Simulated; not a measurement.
# BN: how settings move the results

Aim, for BN: sweep the functional.

Method: DFT PBE, scalar-relativistic, plane waves, PAW for the base; runs at other levels say so in their headings and inputs, in the unnamed code.

1 further run of the same task is left out (set aside as unsound or not needed).

## 1. The structure to begin with

The structure is orthorhombic, space group Fmm2 (No. 42). Conventional cell: a = 2.503 Å, b = 6.991 Å, c = 4.332 Å, α = 90.00°, β = 90.00°, γ = 90.00°. B (site symmetry mm2) has 3 N at 1.44 Å as nearest neighbours. N (site symmetry mm2) is surrounded by 3 B at 1.44 Å.

As a file:

```
B N
1.0
     0.00000    3.49532    2.16609
     1.25163    0.00000    2.16609
     1.25163    3.49532    0.00000
B N
1 1
Direct
  0.00005 0.00005 0.99995
  0.66665 0.66665 0.33335
```

The structure comes from the Materials Project (structure only); it is used as listed.

## 2. The base input

input.yaml reads:

```yaml
crystal:
  lattice:
    - [0.0, 3.49531583, 2.16609124]
    - [1.2516321, 0.0, 2.16609124]
    - [1.2516321, 3.49531583, 0.0]
  atoms:
    - { symbol: B, position: [4.865e-05, 4.865e-05, 0.99995135] }
    - { symbol: "N", position: [0.66665134, 0.66665134, 0.33334866] }
basis:
  ecutwfc: 420
kpoints:
  mp_grid: { grid: [12, 12, 12] }
hamiltonian:
  xc: pbe
scf:
  occupations: { method: gaussian, width: 0.02 }
output:
  forces: true
  stress: true
  eigenvalues: true
  populations: true
  write_density: true
  write_potential: true
  elf: true
  volumetric_format: npy
```

It was run beforehand and gave: -271.2070 eV/atom at zero smearing, pressure 3.23 GPa, largest force 0.010 eV/Å, gap on the mesh 3.85 eV, in 6 SCF cycles and 5.6 s.

## 3. Functional set to LDA

input.yaml, as its differences from that of step 2:

```diff
@@ -13,3 +13,3 @@
 hamiltonian:
-  xc: pbe
+  xc: lda
 scf:
@@ -20,6 +20 @@
   eigenvalues: true
-  populations: true
-  write_density: true
-  write_potential: true
-  elf: true
-  volumetric_format: npy
```

Run with:

```sh
> dft run input.yaml --threads 1 --pin off --max-ram 2560MiB --backend cpu --events-out ev --progress --plain --runs-dir out
```

The log of the run, cut to the lines that bear on the results:

```text
Warning: RAYON_NUM_THREADS=1 ignored (pool sized by the plan → 1); use --threads N
[...]
Pseudopotentials: kind: paw
Pseudopotential: B, paw, valence charge 3, recommended cutoff 420 eV (normal), B.paw
Pseudopotential: N, paw, valence charge 5, recommended cutoff 420 eV (normal), N.paw
Functional definition: SPW92
[...]
Crystal: 2 atoms, lattice volume = 18.953 Å³
Basis set: ecut = 420 eV, 365 PW (Γ)
Bands: 8, of which v1, the nominal top of the filled ones, is band 4 counted from 1 (3 counted from 0)
Symmetry: 4 space group operations
Space group: Fmm2 (ITA 42), of the structure as read, at distance tolerance 2.7e-5 Å
k-points: 280 of 1728 (time reversal used)
[...]
SCF iter   1: F=—  HF=-526.338311 eV  |F-HF|=—  |Δ(HF+E_count)|=         —  Δρ=9.01e-3  dr2=1.39e-2  ethr=1.77e-3  ⟨swp⟩=4.8  Hψ=15100  notcnv=0
[...]
SCF iter   6: F=-526.334715 eV  HF=-526.334715 eV  |F-HF|=4.65e-9  |Δ(HF+E_count)|=   7.18e-9  Δρ=1.09e-5  dr2=7.61e-9  ethr=9.28e-10  ⟨swp⟩=2.0  Hψ=7930  notcnv=0
[...]
SCF converged after 6 iterations
Free energy (F): -526.334715 eV
[...]
E sigma→0 (E₀):  -526.334715 eV
Fermi energy:    5.874729 eV
[...]
--- Forces (eV/Å), atoms counted from 1 ---
  atom   1  B     -0.00000000     0.00000000     0.01036148
  atom   2  N      0.00000000    -0.00000000    -0.01036145
[...]
--- Stress (GPa, compression-positive) ---
       -5.791558       0.000000       0.000000
        0.000000      -1.105896      -0.000000
        0.000000      -0.000000      -5.747089
  P = ⅓ Tr σ = -4.2148 GPa (-42.148 kbar)
--- Band table (eV; the first three rows and the last of 280) ---
  k-point 0: bands = ["-13.6130", "-0.4646", "2.6160", "2.6239", "8.5660", "15.4626", "15.5243", "16.8303"]
[...]
```

Wall time 3.9 s (1 thread of Intel Xeon at 2.70GHz, shared host); peak memory 0.36 GiB.

Result: -263.1674 eV/atom at zero smearing, pressure -4.21 GPa, largest force 0.010 eV/Å and a gap of 3.66 eV on the mesh.

## 4. Functional: PBEsol

input.yaml, as its differences from that of step 3:

```diff
@@ -13,3 +13,3 @@
 hamiltonian:
-  xc: lda
+  xc: pbesol
 scf:
```

Run with:

```sh
> dft run input.yaml --threads 1 --pin off --max-ram 2560MiB --backend cpu --events-out ev --progress --plain --runs-dir out
```

The log of the run, cut to the lines that bear on the results:

```text
[...]
SCF converged after 6 iterations
Free energy (F): -533.777364 eV
[...]
E sigma→0 (E₀):  -533.777364 eV
Fermi energy:    6.121834 eV
[...]
--- Forces (eV/Å), atoms counted from 1 ---
  atom   1  B     -0.00000000     0.00000000     0.00997874
  atom   2  N      0.00000000    -0.00000000    -0.00997933
[...]
--- Stress (GPa, compression-positive) ---
        0.726472       0.000000       0.000000
        0.000000       0.214530      -0.000000
        0.000000      -0.000000       0.765690
  P = ⅓ Tr σ = 0.5689 GPa (5.689 kbar)
--- Band table (eV; the first three rows and the last of 280) ---
  k-point 0: bands = ["-13.5798", "-0.2622", "2.8499", "2.8577", "8.9199", "15.7336", "15.7948", "17.1806"]
[...]
```

Run time: 4.3 s. Hardware: 1 thread of Intel Xeon at 2.70GHz, shared host; peak memory 0.37 GiB.

Result: -266.8887 eV/atom at zero smearing, pressure 0.57 GPa, largest force 0.010 eV/Å and a gap of 3.75 eV on the mesh.

## 5. Functional: r2SCAN

input.yaml, as its differences from that of step 4:

```diff
@@ -9,3 +9,3 @@
 basis:
-  ecutwfc: 420
+  ecutwfc: 500
 kpoints:
@@ -13,3 +13,3 @@
 hamiltonian:
-  xc: pbesol
+  xc: r2scan
 scf:
```

Run with:

```sh
> dft run input.yaml --threads 1 --pin off --max-ram 2560MiB --backend cpu --events-out ev --progress --plain --runs-dir out
```

The log of the run, cut to the lines that bear on the results:

```text
Warning: RAYON_NUM_THREADS=1 ignored (pool sized by the plan → 1); use --threads N
[...]
[... 1 set-up line as earlier in the session ...]
Pseudopotential: B, paw, valence charge 3, recommended cutoff 500 eV (meta_gga), B.paw
Pseudopotential: N, paw, valence charge 5, recommended cutoff 500 eV (meta_gga), N.paw
Functional definition: r2SCAN
[...]
Crystal: 2 atoms, lattice volume = 18.953 Å³
Basis set: ecut = 500 eV, 499 PW (Γ), exchange–correlation on 120×80×120 points (64 copies of the dense FFT grid, shifted against one another)
Bands: 8, of which v1, the nominal top of the filled ones, is band 4 counted from 1 (3 counted from 0)
[... 2 set-up lines as earlier in the session ...]
k-points: 280 of 1728 (time reversal used)
[...]
SCF iter   1: F=—  HF=-544.056060 eV  |F-HF|=—  |Δ(HF+E_count)|=         —  Δρ=8.08e-3  dr2=8.85e-3  dr2_τ=3.44e-1  ethr=1.77e-3  ⟨swp⟩=5.3  Hψ=15947  notcnv=0
[...]
SCF iter   7: F=-544.122055 eV  HF=-544.122055 eV  |F-HF|=2.60e-10  |Δ(HF+E_count)|=   2.49e-8  Δρ=3.86e-6  dr2=1.15e-9  dr2_τ=1.19e-10  ethr=1.25e-9  ⟨swp⟩=4.1  Hψ=6817  notcnv=0
[...]
SCF converged after 7 iterations
Free energy (F): -544.122055 eV
[...]
E sigma→0 (E₀):  -544.122055 eV
Fermi energy:    6.231490 eV
[...]
--- Forces (eV/Å), atoms counted from 1 ---
  atom   1  B     -0.00000000     0.00000000     0.00821158
  atom   2  N      0.00000000    -0.00000000    -0.00821356
[...]
--- Stress (GPa, compression-positive) ---
       -0.701744       0.000000       0.000000
        0.000000      -0.094940      -0.000000
        0.000000      -0.000000      -0.709916
  P = ⅓ Tr σ = -0.5022 GPa (-5.022 kbar)
--- Band table (eV; the first three rows and the last of 280) ---
  k-point 0: bands = ["-14.8030", "-0.5467", "2.6198", "2.6273", "9.2471", "16.3978", "16.4627", "18.2365"]
[...]
```

Wall time 15 s (1 thread of Intel Xeon at 2.70GHz, shared host); peak memory 0.47 GiB.

Result: -272.0610 eV/atom at zero smearing, pressure -0.50 GPa, largest force 0.008 eV/Å and a gap of 4.33 eV on the mesh.

## 6. Functional set to HSE06

input.yaml, as its differences from that of step 5:

```diff
@@ -9,7 +9,7 @@
 basis:
-  ecutwfc: 500
+  ecutwfc: 420
 kpoints:
-  mp_grid: { grid: [12, 12, 12] }
+  mp_grid: { grid: [8, 8, 8] }
 hamiltonian:
-  xc: r2scan
+  xc: hse06
 scf:
@@ -20 +20,5 @@
   eigenvalues: true
+  write_density: true
+  write_potential: true
+  elf: true
+  volumetric_format: npy
```

Run with:

```sh
> dft run input.yaml --threads 1 --pin off --max-ram 2560MiB --backend cpu --events-out ev --progress --plain --runs-dir out
```

The log of the run:

```text
Warning: output.stress: scf.convergence.dr2_threshold = 1e-7 eV (the SCF's general default) is looser than the 2e-10 eV advised for a printed stress (1e-10 eV for each atom of the cell: 2). What an SCF threshold leaves in a stress goes as its square root, and in the free energy as the threshold itself, and one threshold admits the most on a small cell: of the crystals measured, under no hybrid functional and no lock of the moments, on runs that ended without the residual-converged pass, on stresses that held no estimate of that error, the worst erred by over 100 MPa in a component at 1e-7 eV an atom and by under 5 at 1e-10. Set scf.convergence.dr2_threshold to 2e-10 eV or tighter. The threshold is an SCF's pass mark: one that does not reach it within its budget of iterations ends unconverged, or closes short of it on a stop that the run arms, and scf.convergence.dr2_threshold's page says what that costs each kind of run
Warning: output.stress: scf.exx.energy_threshold = 1e-6 eV is looser than the 2e-8 eV advised for a stress under a hybrid functional (1e-8 eV for each atom of the cell: 2). Every SCF of the exchange loop can meet its threshold on dr2 while the loop round them stops early: no threshold on dr2 bounds what that leaves in the stress. Set scf.exx.energy_threshold to 2e-8 eV or tighter. The threshold is the loop's pass mark: a loop that does not reach it within its budget of cycles ends unconverged, and scf.exx.energy_threshold's page has the law
Warning: RAYON_NUM_THREADS=1 ignored (pool sized by the plan → 1); use --threads N
Engine: dft, x86_64-unknown-linux-gnu
[... 3 set-up lines as earlier in the session ...]
Functional definition: HSE06
  parameter a = 0.25
  parameter omega = 0.11/bohr
  exchange = pbe_x - a*pbe_x_sr(omega) + a*exact_x_sr(omega)
  correlation = pbe_c
Crystal: 2 atoms, lattice volume = 18.953 Å³
Basis set: ecut = 420 eV, 365 PW (Γ), exchange–correlation on 60×36×50 points (8 copies of the dense FFT grid, shifted against one another)
Bands: 8, of which v1, the nominal top of the filled ones, is band 4 counted from 1 (3 counted from 0)
[... 2 set-up lines as earlier in the session ...]
k-points: 95 of 512 (time reversal used)
Non-local potential: B, projectors of the file, l = 0: 2, l = 1: 2, l = 2: 1
Non-local potential: N, projectors of the file, l = 0: 2, l = 1: 2, l = 2: 1
PAW form: soft (Blöchl's): semilocal exchange-correlation on the pseudo side does not see the compensation charge
PAW frozen core: B, regenerated for the run's functional, and the local potential with it (the file was generated under x = pbe(κ = 0.804, μ = 0.2195149727645171), c = pbe(β = 0.06672455060314922))
PAW frozen core: N, regenerated for the run's functional, and the local potential with it (the file was generated under x = pbe(κ = 0.804, μ = 0.2195149727645171), c = pbe(β = 0.06672455060314922))
PAW one-centre angular grid: B, 110 points (default); XC on 64 Gauss nodes
PAW one-centre angular grid: N, 110 points (default); XC on 64 Gauss nodes
Initial density: superposition of atomic densities (neutral atoms: chi_scale 0, normalization atom), corrected by the library's trained network
Initial wavefunctions: pseudopotential atomic-orbital guess
Functional: x = pbe(κ = 0.804, μ = 0.2195149727645171), c = pbe(β = 0.06672455060314922), warm-up for x = pbe(κ = 0.804, μ = 0.2195149727645171) + 0.25 (exact − pbe) at short range (hse, ω = 0.20786987370883472 Å⁻¹), c = pbe(β = 0.06672455060314922); HSE06 as pw.x's `hse` composes it (authors' and Libxc's form: `xc: wpbeh`)
SCF iter   1: F=—  HF=-542.412360 eV  |F-HF|=—  |Δ(HF+E_count)|=         —  Δρ=1.96e-3  dr2=2.94e-4  ethr=1.77e-3  ⟨swp⟩=2.1  Hψ=5295  notcnv=0
preconditioner: auto → none  [insulator: Δε(μ)=3.814 eV  Ē_g=18.469 eV  σ=0.020 eV  W_gap=1.00  n_scr=2 (ndim 8)  ℏωp=24.1 eV  f_vac=0.044  D(μ)=0.00/eV (n_scr^D=0)]
SCF iter   2: F=-542.413103 eV  HF=-542.412904 eV  |F-HF|=1.99e-4  |Δ(HF+E_count)|=   5.44e-4  Δρ=8.56e-4  dr2=3.67e-5  ethr=3.68e-6  ⟨swp⟩=3.4  Hψ=1832  notcnv=0  defer=6
SCF 1 stopped early in 2 iterations: F = -542.413103 eV  dr2 = 3.67e-5
Initial density: handed on by an earlier stage of this run
Initial wavefunctions: those handed on with the density
Functional: x = pbe(κ = 0.804, μ = 0.2195149727645171) + 0.25 (exact − pbe) at short range (hse, ω = 0.20786987370883472 Å⁻¹), c = pbe(β = 0.06672455060314922); HSE06 as pw.x's `hse` composes it (authors' and Libxc's form: `xc: wpbeh`)
Exchange kernel: α = 0.2500, screened, ω = 0.2079 Å⁻¹, Wigner–Seitz truncation, v(0) = 1045.4260 eV·Å³, q-mesh 8×8×8, nearest image of the exchange supercell L = 20.01 Å, pair-density grid 15×15×24, without the augmentation charges, whose exchange is taken in its separable form by FFT convolution over the k-point mesh (the finest that the files' search goes to), smooth part of the exact exchange by density-matrix convolution
Frozen-core exchange: fock
SCF iter   1: F=—  HF=-542.526681 eV  |F-HF|=—  |Δ(HF+E_count)|=         —  Δρ=7.56e-3  dr2=7.24e-3  ethr=4.58e-6  ⟨swp⟩=6.5  Hψ=3652  notcnv=0
preconditioner: auto → none  [insulator: Δε(μ)=5.047 eV  Ē_g=20.829 eV  σ=0.020 eV  W_gap=1.00  n_scr=2 (ndim 8)  ℏωp=24.1 eV  f_vac=0.042  D(μ)=0.00/eV (n_scr^D=0)]
SCF iter   2: F=—  HF=-542.524301 eV  |F-HF|=—  |Δ(HF+E_count)|=   2.38e-3  Δρ=3.56e-3  dr2=1.22e-3  ethr=4.58e-6  ⟨swp⟩=3.4  Hψ=2136  notcnv=0  defer=1
SCF iter   3: F=—  HF=-542.526922 eV  |F-HF|=—  |Δ(HF+E_count)|=   2.62e-3  Δρ=1.76e-3  dr2=5.17e-4  ethr=4.58e-6  ⟨swp⟩=3.3  Hψ=1747  notcnv=0  defer=6
iter 4 solved again at ethr=5.39e-8 eV; its pass at ethr=4.58e-6 eV (dr2=4.31e-6 eV) is discarded
SCF iter   4: F=—  HF=-542.526765 eV  |F-HF|=—  |Δ(HF+E_count)|=   1.57e-4  Δρ=2.20e-4  dr2=1.37e-5  ethr=5.39e-8  ⟨swp⟩=3.0  Hψ=2826  notcnv=0
SCF iter   5: F=—  HF=-542.526812 eV  |F-HF|=—  |Δ(HF+E_count)|=   4.66e-5  Δρ=2.50e-4  dr2=1.04e-5  ethr=5.39e-8  ⟨swp⟩=3.1  Hψ=1456  notcnv=0  defer=2
SCF iter   6: F=-542.526809 eV  HF=-542.526809 eV  |F-HF|=1.25e-7  |Δ(HF+E_count)|=   2.93e-6  Δρ=2.29e-5  dr2=3.95e-7  ethr=5.39e-8  ⟨swp⟩=3.0  Hψ=1454  notcnv=0
SCF 2 stopped early in 6 iterations: F = -542.526809 eV  dr2 = 3.95e-7
  Residual-converged pass: ⟨swp⟩=3.6  Hψ=1589  notcnv=0  max |occ|·‖R‖ = 6.7e-6 eV (tolerance 6.7e-6 eV)  dr2=3.92e-7  dr2_onsite=4.57e-9  max |Δocc| = 0.0e0
hybrid outer 1: dexx = +3.079e-3 eV, tail = 6.29e-6 eV
Exchange kernel: α = 0.2500, screened, ω = 0.2079 Å⁻¹, Wigner–Seitz truncation, v(0) = 1045.4260 eV·Å³, q-mesh 8×8×8, nearest image of the exchange supercell L = 20.01 Å, pair-density grid 15×15×24, without the augmentation charges, whose exchange is taken in its separable form by FFT convolution over the k-point mesh (the finest that the files' search goes to), smooth part of the exact exchange by density-matrix convolution
Frozen-core exchange: fock
SCF iter   1: F=—  HF=-542.526856 eV  |F-HF|=—  |Δ(HF+E_count)|=         —  Δρ=4.46e-5  dr2=2.17e-7  ethr=3.93e-7  ⟨swp⟩=4.0  Hψ=2021  notcnv=0
preconditioner: auto → none  [insulator: Δε(μ)=5.054 eV  Ē_g=20.830 eV  σ=0.020 eV  W_gap=1.00  n_scr=2 (ndim 8)  ℏωp=24.1 eV  f_vac=0.047  D(μ)=0.00/eV (n_scr^D=0)]
SCF iter   2: F=—  HF=-542.526856 eV  |F-HF|=—  |Δ(HF+E_count)|=   5.69e-8  Δρ=1.20e-5  dr2=2.18e-8  ethr=2.45e-9  ⟨swp⟩=3.0  Hψ=1382  notcnv=0
SCF iter   3: F=-542.526856 eV  HF=-542.526856 eV  |F-HF|=8.73e-10  |Δ(HF+E_count)|=   6.50e-8  Δρ=4.85e-6  dr2=2.02e-9  ethr=8.16e-11  ⟨swp⟩=3.4  Hψ=1799  notcnv=0  defer=5
SCF 3 converged in 3 iterations: F = -542.526856 eV  dr2 = 2.02e-9
  Residual-converged pass: ⟨swp⟩=3.2  Hψ=1530  notcnv=0  max |occ|·‖R‖ = 4.3e-7 eV (tolerance 4.4e-7 eV)  dr2=1.99e-9  dr2_onsite=2.97e-10  max |Δocc| = 0.0e0
hybrid outer 2: dexx = +9.263e-8 eV, tail = 6.36e-9 eV, Δε = 1.87e-3 eV (about 6.56e-5 eV left of the loop's levels), ΔF = 2.78e-5 eV/Å (tail 2.47e-4)
hybrid SCF converged: 2 outer / 9 inner (+2 warm-up), last move |dexx| = 9.26e-8 eV, tail = 6.36e-9 eV
Stability not checked: this state was not tested for a lower state beside it, because the functional holds exact exchange (a hybrid, or Hartree-Fock), whose exchange loop this test does not read (fock_operator; see scf.lower_state_search)
Free energy (F): -542.526856 eV
Frozen-core exchange: fock
Harris-Foulkes:  -542.526856 eV  (|F-HF|=8.73e-10)
Internal energy: -542.526856 eV  (E = F + TS)
E sigma→0 (E₀):  -542.526856 eV
Fermi energy:    6.091730 eV
--- Per-component energies (eV) ---
  E_band       = -35.632189
  E_kinetic    = 183.482083
  E_local      = -372.650966  (includes V_loc(G=0)·N_el)
  E_nonlocal   = 56.847777
  E_hartree    = 123.233834
  E_xc         = -74.609633
  E_vxc        = -91.660518  (∫ρ·V_xc dr)
  E_exx        = -19.386516  (= α·E_x^exact, valence–valence)
  E_paw        = -205.125049  (= ΣΔE_a)
  E_vpaw       = -19.344989  (= ΣTr[D̂ρ^β])
  E_aug_tail   = 0.000099  (compensation charges beyond the density's cutoff)
  E_ewald      = -234.283781
  E_core_change = -0.034703  (= ΣΔE_core)
  E_smearing   = -0.000000  (= −TS)
  E_closure    = -0.000000  (closes the sum)
  Σ components = -542.526856   (vs F -542.526856, Δ=0.00e0)
--- Forces (eV/Å), atoms counted from 1 ---
  atom   1  B     -0.00000000     0.00000000     0.01001233
  atom   2  N      0.00000000    -0.00000000    -0.01001129
  max |Σ_I F_I| component: 1.03e-6 eV/Å
--- Stress (GPa, compression-positive) ---
       -2.991353       0.000000       0.000000
        0.000000       1.400287      -0.000000
        0.000000      -0.000000      -2.979025
  P = ⅓ Tr σ = -1.5234 GPa (-15.234 kbar)
--- Band table (eV; the first three rows and the last of 95) ---
  k-point 0: bands = ["-16.1401", "-1.3821", "1.8523", "1.8608", "9.5263", "16.8067", "16.8744", "18.7374"]
  k-point 1: bands = ["-15.8043", "-1.0412", "0.5687", "1.2709", "10.2268", "16.6327", "17.5498", "18.1993"]
  k-point 2: bands = ["-14.8473", "-2.2337", "-0.0241", "0.1086", "11.8823", "14.7969", "16.3216", "21.5984"]
  k-point 94: bands = ["-12.7409", "-6.4750", "-1.1730", "2.9727", "10.7940", "14.4443", "17.1409", "18.6403"]
```

Run time: 62 s. Hardware: 1 thread of Intel Xeon at 2.70GHz, shared host; peak memory 1.3 GiB.

Axes a, b and c in the maps are those of this run's conventional cell (a, b, c = 2.503, 6.991, 4.332 Å).

Density in a lattice plane of the grid's cell (edges 2.50 and 4.33 Å, at 0.000 of the third edge), which holds B and N.

Values in e/Å³, 12 rows by 6 columns:
```
0.95 0.75 0.39 0.29 0.39 0.75
1.88 1.05 0.31 0.15 0.31 1.05
3.42 1.98 0.54 0.24 0.54 1.98
3.61 3.00 1.02 0.53 1.02 3.00
3.11 2.49 1.32 0.66 1.32 2.50
1.04 1.03 0.90 0.22 0.90 1.02
0.29 0.39 0.75 0.95 0.75 0.39
0.15 0.31 1.05 1.88 1.05 0.31
0.24 0.54 1.98 3.42 1.98 0.54
0.53 1.02 3.00 3.61 3.00 1.02
0.66 1.32 2.50 3.11 2.49 1.32
0.22 0.90 1.02 1.04 1.03 0.90
```
Columns run along the first of these edges and rows up along the second, over one cell in 6 and 12 even steps from the bottom left corner. Atoms in the plane (fractional): B at (0.00, 0.00), B at (0.50, 0.50), N at (0.00, 0.67), N at (0.50, 0.17).

ELF in the same plane.

Values, 12 rows by 6 columns:
```
0.50 0.37 0.27 0.20 0.26 0.37
0.92 0.78 0.22 0.04 0.22 0.77
0.58 0.71 0.48 0.11 0.48 0.71
0.02 0.68 0.79 0.28 0.78 0.68
0.45 0.87 0.87 0.12 0.89 0.87
0.68 0.80 0.44 0.01 0.44 0.80
0.20 0.26 0.37 0.50 0.37 0.27
0.04 0.22 0.77 0.92 0.78 0.22
0.11 0.48 0.71 0.58 0.71 0.48
0.28 0.78 0.68 0.02 0.68 0.79
0.12 0.89 0.87 0.45 0.87 0.87
0.01 0.44 0.80 0.68 0.80 0.44
```
Columns run along the first of these edges and rows up along the second, over one cell in 6 and 12 even steps from the bottom left corner. Atoms in the plane (fractional): B at (0.00, 0.00), B at (0.50, 0.50), N at (0.00, 0.67), N at (0.50, 0.17).

Both are smooth fields of the valence electrons: close to the nuclei they are not physical.

Maxima of ELF outside the ion cores: 0.93 on the N–B line, 0.7 Å from N; 0.93 on the B–N line, 0.6 Å from B.

Read-out: -271.2634 eV/atom at zero smearing, pressure -1.52 GPa, largest force 0.010 eV/Å and a gap of 5.05 eV on the mesh.

[end of part 1 of 2]
